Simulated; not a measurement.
**MgF2: stress in a strained cell**

Aim: deform MgF2 (equal xy, yz and zx engineering shear strains of +2 %) and compute stress, forces and field gradients with LAPW, PAW and all-electron datasets made for the crystal.

Program: an electronic-structure code. Level of theory: DFT PBE, scalar-relativistic. These are calculated values, not measurements.

**1. Starting point**

Symmetry: P4_2/mnm, No. 136, tetragonal system. The conventional cell has a = 4.621 Å, b = 4.621 Å, c = 3.016 Å, α = 90.00°, β = 90.00°, γ = 90.00°. Mg (site symmetry mmm) has 6 F at 1.98 Å as nearest neighbours. Around F (site symmetry m2m) lie 3 Mg at 1.98 Å.

Coordinates:

```cif
data_structure
_symmetry_space_group_name_H-M 'P 1'
_symmetry_Int_Tables_number 1
_cell_length_a 4.6213
_cell_length_b 4.6213
_cell_length_c 3.0159
_cell_angle_alpha 90.000
_cell_angle_beta 90.000
_cell_angle_gamma 90.000
_cell_volume 64.41
loop_
_atom_site_label
_atom_site_type_symbol
_atom_site_fract_x
_atom_site_fract_y
_atom_site_fract_z
_atom_site_occupancy
Mg1 Mg 0.00000 0.00000 0.00000 1
Mg2 Mg 0.50000 0.50000 0.50000 1
F1 F 0.30280 0.30280 0.00000 1
F2 F 0.19720 0.80280 0.50000 1
F3 F 0.69720 0.69720 0.00000 1
F4 F 0.80280 0.19720 0.50000 1
```

Atoms are numbered in the order of the input: Mg1, Mg2, F3, F4, F5, F6.

**2. The deformed structure**

Space group P4_2/mnm before, C2/m after.

**3. LAPW, all electrons**

The input, input.yaml:

```yaml
crystal:
  lattice:
    - [4.6213, 0.046213, 0.046213]
    - [0.046213, 4.6213, 0.046213]
    - [0.030159, 0.030159, 3.0159]
  atoms:
    - { symbol: Mg, position: [0.0, 0.0, 0.0] }
    - { symbol: Mg, position: [0.5, 0.5, 0.5] }
    - { symbol: F, position: [0.3028, 0.3028, 0.0] }
    - { symbol: F, position: [0.1972, 0.8028, 0.5] }
    - { symbol: F, position: [0.6972, 0.6972, 0.0] }
    - { symbol: F, position: [0.8028, 0.1972, 0.5] }
kpoints:
  mp_grid: { grid: [5, 5, 7] }
  band_path:
    path:
      - [0.0, 0.0, 0.0]
      - [0.4903402537, -0.4903402537, 0.0]
      - [-0.4903402537, -0.5096597463, 0.0]
      - [-0.5, -0.5, 0.0]
      - [0.0, 0.0, 0.0]
      - [-0.5, -0.5, -0.5]
      - [-0.4755385079, -0.5244614921, -0.5]
      - [0.4755385079, -0.4755385079, -0.5]
      - [0.0, 0.0, -0.5]
    npoints: 5
scf:
  occupations: { method: fermi_dirac, width: 0.02 }
hamiltonian:
  xc: pbe
  pseudopotentials: { kind: all_electron, lapw: { basis_error: 0.001 } }
output:
  forces: true
  stress: true
  eigenvalues: true
```

On the command line:

```sh
> dft run input.yaml --threads 2 --pin off --max-ram 6144MiB --backend cpu --events-out ev --progress --plain --runs-dir out
```

Log (excerpt; [...] marks lines left out):

```text
LAPW: plane waves up to 9.961 Å⁻¹, error target 1.0e-3 eV per atom; small_component_spin mean_spin; F in spheres of 0.966 Å, 7 of its electrons in bands, Dirac shells []; Mg in spheres of 0.993 Å, 10 of its electrons in bands, Dirac shells []
[...]
Pseudopotentials: kind: all_electron
Pseudopotential: Mg, LAPW, valence charge 10, Koelling and Harmon's equation, gaussian nucleus
Pseudopotential: F, LAPW, valence charge 7, Koelling and Harmon's equation, gaussian nucleus
Functional definition: PBE
[...]
Crystal: 6 atoms, lattice volume = 64.390 Å³
Basis set: ecut = 378.0187451363572 eV, 1079 PW (Γ), exchange–correlation at level 2
Bands: 30, of which v1, the nominal top of the filled ones, is band 24 counted from 1 (23 counted from 0)
Symmetry: 4 space group operations
Space group: C2/m (ITA 12), of the structure as read, at distance tolerance 4.0e-5 Å
k-points: 54 of 175
[...]
SCF iter   1: F=—  HF=-21790.379527 eV  |F-HF|=—  |Δ(HF+E_count)|=         —  Δρ=7.31e-2  dr2=3.29e0  ethr=6.86e-3  ⟨swp⟩=2.0  Hψ=10572  notcnv=0
[...]
the basis was enlarged: its passes take 786.5 KiB over the memory plan, 2 of 2 planned eigensolver slots
[...]
SCF iter   9: F=-21787.856414 eV  HF=-21787.856414 eV  |F-HF|=9.08e-9  |Δ(HF+E_count)|=   2.54e-8  Δρ=3.14e-6  dr2=5.19e-9  ethr=1.76e-10  ⟨swp⟩=3.0  Hψ=4997  notcnv=0
[...]
NSCF: frozen V_eff on 41 k-points
SCF converged after 9 iterations
Free energy (F): -21787.856414 eV
[...]
E sigma→0 (E₀):  -21787.856414 eV
Fermi energy:    6.015431 eV
[...]
--- Forces (eV/Å), atoms counted from 1 ---
  atom   1  Mg     0.00000000    -0.00000000     0.00000000
  atom   2  Mg     0.00000000    -0.00000000     0.00000000
  atom   3  F     -0.05725964    -0.05725964     0.12352598
  atom   4  F      0.02734716    -0.02734716     0.00000000
  atom   5  F      0.05725964     0.05725964    -0.12352598
  atom   6  F     -0.02734716     0.02734716    -0.00000000
[...]
--- Stress (GPa, compression-positive) ---
        5.731543      -2.035314      -1.357388
       -2.035314       5.731543      -1.357388
       -1.357388      -1.357388       7.708560
  P = ⅓ Tr σ = 6.3905 GPa (63.905 kbar)
--- Band table (eV; the first three rows and the last of 54) ---
[...]
```

Run time: 33 s. Hardware: 2 threads of Arm Neoverse V1, shared host; peak memory 0.59 GiB.

Result: pressure 6.39 GPa; gap 7.22 eV, direct at Γ; largest force 0.148 eV/Å.

**4. Frozen-core PAW**

The input, input.yaml:

```yaml
crystal:
  lattice:
    - [4.6213, 0.046213, 0.046213]
    - [0.046213, 4.6213, 0.046213]
    - [0.030159, 0.030159, 3.0159]
  atoms:
    - { symbol: Mg, position: [0.0, 0.0, 0.0] }
    - { symbol: Mg, position: [0.5, 0.5, 0.5] }
    - { symbol: F, position: [0.3028, 0.3028, 0.0] }
    - { symbol: F, position: [0.1972, 0.8028, 0.5] }
    - { symbol: F, position: [0.6972, 0.6972, 0.0] }
    - { symbol: F, position: [0.8028, 0.1972, 0.5] }
kpoints:
  mp_grid: { grid: [5, 5, 7] }
scf:
  occupations: { method: fermi_dirac, width: 0.02 }
hamiltonian:
  xc: pbe
  pseudopotentials: { kind: paw }
output:
  forces: true
  stress: true
  eigenvalues: true
  efg: { contact_densities: true }
```

On the command line:

```sh
> dft run input.yaml --threads 2 --pin off --max-ram 6144MiB --backend cpu --events-out ev --progress --plain --runs-dir out
```

Log:

```text
Engine: dft
Pseudopotentials: kind: paw
Pseudopotential: Mg, paw, valence charge 10, recommended cutoff 420 eV (normal)
Pseudopotential: F, paw, valence charge 7, recommended cutoff 420 eV (normal)
Functional definition: PBE
  parameter kappa = 0.804
  parameter beta = 0.06672455060314922
  exchange = pbe_x(kappa = kappa, mu = beta*pi^2/3)
  correlation = pbe_c(beta = beta)
Crystal: 6 atoms, lattice volume = 64.390 Å³
Basis set: ecut = 420 eV, 1245 PW (Γ), exchange–correlation on 64×64×48 points (8 copies of the dense FFT grid, shifted against one another)
Bands: 30, of which v1, the nominal top of the filled ones, is band 24 counted from 1 (23 counted from 0)
Symmetry: 4 space group operations
Space group: C2/m (ITA 12), of the structure as read, at distance tolerance 4.0e-5 Å
k-points: 54 of 175
Non-local potential: Mg, projectors of the file, l = 0: 3, l = 1: 2, l = 2: 1
Non-local potential: F, projectors of the file, l = 0: 2, l = 1: 2, l = 2: 1
PAW form: soft (Blöchl's): semilocal exchange-correlation on the pseudo side does not see the compensation charge
PAW one-centre angular grid: Mg, 110 points (default); XC on 64 Gauss nodes
PAW one-centre angular grid: F, 110 points (default); XC on 64 Gauss nodes
Initial density: superposition of atomic densities (neutral atoms: chi_scale 0, normalization atom), corrected by the library's trained network
Initial wavefunctions: pseudopotential atomic-orbital guess
Functional: x = pbe(κ = 0.804, μ = 0.2195149727645171), c = pbe(β = 0.06672455060314922)
SCF iter   1: F=—  HF=-7091.017449 eV  |F-HF|=—  |Δ(HF+E_count)|=         —  Δρ=7.10e-4  dr2=1.97e-4  ethr=1.77e-3  ⟨swp⟩=6.1  Hψ=7432  notcnv=0
preconditioner: auto → Resta (q_TF=auto, 2.598 Å⁻¹)  ε∞=2.7  [insulator: Δε(μ)=7.231 eV  Ē_g=19.896 eV  σ=0.020 eV  W_gap=1.00  n_scr=18 (ndim 8)  ℏωp=26.2 eV  f_vac=0.087  D(μ)=0.00/eV (n_scr^D=0)  ε∞_Penn≈2.7]
SCF iter   2: F=—  HF=-7091.017358 eV  |F-HF|=—  |Δ(HF+E_count)|=   9.08e-5  Δρ=4.05e-4  dr2=8.01e-5  ethr=4.10e-7  ⟨swp⟩=2.5  Hψ=3456  notcnv=0  defer=36
SCF iter   3: F=—  HF=-7091.017567 eV  |F-HF|=—  |Δ(HF+E_count)|=   2.09e-4  Δρ=1.91e-4  dr2=1.67e-5  ethr=1.67e-7  ⟨swp⟩=2.0  Hψ=2823  notcnv=0  defer=4
automatic band count: iteration 3 solves 29 bands in place of 30: the levels show a gap, and the empty bands left out lie too high to hold charge; the band table lists the bands solved (type scf.n_extra_bands for more)
SCF iter   4: F=—  HF=-7091.017563 eV  |F-HF|=—  |Δ(HF+E_count)|=   3.74e-6  Δρ=4.41e-5  dr2=1.03e-6  ethr=3.48e-8  ⟨swp⟩=2.0  Hψ=2266  notcnv=0  defer=4
SCF iter   5: F=—  HF=-7091.017564 eV  |F-HF|=—  |Δ(HF+E_count)|=   7.47e-7  Δρ=2.46e-5  dr2=2.32e-7  ethr=2.15e-9  ⟨swp⟩=2.0  Hψ=2707  notcnv=0  defer=4
SCF iter   6: F=-7091.017564 eV  HF=-7091.017564 eV  |F-HF|=2.18e-9  |Δ(HF+E_count)|=   3.48e-7  Δρ=6.98e-6  dr2=1.60e-8  ethr=2.08e-10  ⟨swp⟩=6.5  Hψ=6341  notcnv=0
SCF 1 converged in 6 iterations: F = -7091.017564 eV  dr2 = 1.60e-8
SCF converged after 6 iterations
Free energy (F): -7091.017564 eV
Harris-Foulkes:  -7091.017564 eV  (|F-HF|=2.18e-9)
Internal energy: -7091.017564 eV  (E = F + TS)
E sigma→0 (E₀):  -7091.017564 eV
Fermi energy:    6.193002 eV
--- Per-component energies (eV) ---
  E_band       = -811.791350
  E_kinetic    = 988.535349
  E_local      = -5290.484122  (includes V_loc(G=0)·N_el)
  E_nonlocal   = 484.048386
  E_hartree    = 1907.860036
  E_xc         = -381.193664
  E_vxc        = -489.162067  (∫ρ·V_xc dr)
  E_paw        = -1387.840006  (= ΣΔE_a)
  E_vpaw       = -320.461102  (= ΣTr[D̂ρ^β])
  E_aug_tail   = 0.008266  (compensation charges beyond the density's cutoff)
  E_ewald      = -3411.951809
  E_smearing   = -0.000000  (= −TS)
  E_closure    = -0.000000  (closes the sum)
  Σ components = -7091.017564   (vs F -7091.017564, Δ=0.00e0)
--- Forces (eV/Å), atoms counted from 1 ---
  atom   1  Mg     0.00000000    -0.00000000    -0.00000000
  atom   2  Mg     0.00000000    -0.00000000     0.00000000
  atom   3  F     -0.05566918    -0.05566918     0.12301001
  atom   4  F      0.02521568    -0.02521568     0.00000000
  atom   5  F      0.05566918     0.05566918    -0.12301001
  atom   6  F     -0.02521568     0.02521568    -0.00000000
  max |Σ_I F_I| component: 3.69e-18 eV/Å
--- Stress (GPa, compression-positive) ---
        5.706705      -2.031480      -1.358334
       -2.031480       5.706705      -1.358334
       -1.358335      -1.358335       7.692882
  P = ⅓ Tr σ = 6.3688 GPa (63.688 kbar)
--- PAW observables at the nuclei: V_zz in 10²¹ V/m², potentials from the cell's mean, atoms counted from 1 ---
  atom   1  Mg V_zz =    -0.708709   η = 0.5152   by run symmetry: allowed
            electrostatic potential = -1100.726047 V   contact ρ = 7795.491442 e/Å³
  atom   2  Mg V_zz =    +0.936740   η = 0.0890   by run symmetry: allowed
            electrostatic potential = -1100.804738 V   contact ρ = 7795.544375 e/Å³
  atom   3  F  V_zz =    -4.902093   η = 0.4668   by run symmetry: allowed
            electrostatic potential = -736.373984 V   contact ρ = 3125.484562 e/Å³
  atom   4  F  V_zz =    -4.811763   η = 0.3076   by run symmetry: allowed
            electrostatic potential = -736.274426 V   contact ρ = 3125.385419 e/Å³
  atom   5  F  V_zz =    -4.902093   η = 0.4668   by run symmetry: allowed
            electrostatic potential = -736.373984 V   contact ρ = 3125.484562 e/Å³
  atom   6  F  V_zz =    -4.811763   η = 0.3076   by run symmetry: allowed
            electrostatic potential = -736.274426 V   contact ρ = 3125.385419 e/Å³
--- Band table (eV; the first three rows and the last of 54) ---
  k-point 0: bands = ["-68.2235", "-68.1578", "-35.0025", "-34.9818", "-34.9688", "-34.9300", "-34.9161", "-34.9071", "-18.2309", "-17.4465", "-17.2992", "-17.2960", "-1.5591", "0.0131", "0.4006", "0.4563", "0.6885", "0.7033", "1.2593", "1.4462", "1.8576", "2.2180", "2.2716", "2.5738", "9.8113", "14.9518", "15.0051", "16.5364", "17.1174"]
  k-point 1: bands = ["-68.2230", "-68.1573", "-35.0000", "-34.9833", "-34.9762", "-34.9288", "-34.9159", "-34.9156", "-18.1523", "-17.4348", "-17.3029", "-17.2852", "-1.4266", "0.1545", "0.4429", "0.5092", "0.5274", "0.6185", "1.0843", "1.2575", "1.4778", "2.1418", "2.2080", "2.4746", "10.4193", "15.4110", "15.4646", "16.7935", "17.1584"]
  k-point 2: bands = ["-68.2218", "-68.1562", "-35.0020", "-34.9944", "-34.9773", "-34.9389", "-34.9224", "-34.9147", "-17.9490", "-17.4082", "-17.3394", "-17.2577", "-1.0766", "0.0942", "0.3512", "0.4890", "0.5476", "0.5942", "0.7525", "0.8888", "0.9545", "1.9344", "2.0346", "2.1754", "11.8858", "16.4862", "16.5346", "16.7261", "17.3335"]
  k-point 53: bands = ["-68.2209", "-68.1553", "-35.0195", "-34.9900", "-34.9762", "-34.9551", "-34.9196", "-34.9140", "-17.6124", "-17.4710", "-17.4051", "-17.2760", "-1.1425", "-1.0871", "-0.4163", "-0.3738", "0.7133", "1.0496", "1.1769", "1.3401", "1.8135", "1.9183", "2.0509", "2.0728", "15.1881", "15.9221", "15.9980", "16.4452", "17.5409"]
```

Wall time 3 s (2 threads of Arm Neoverse V1, shared host); peak memory 0.37 GiB.

In short: pressure 6.37 GPa; gap on the k mesh 7.24 eV (an odd mesh misses the zone boundary); largest force 0.146 eV/Å; Vzz Mg1 -0.71 (η = 0.52), Mg2 0.94 (η = 0.09), F3 -4.90 (η = 0.47), F4 -4.81 (η = 0.31) (10²¹ V/m²).

(Continued in part 2 of 2.)
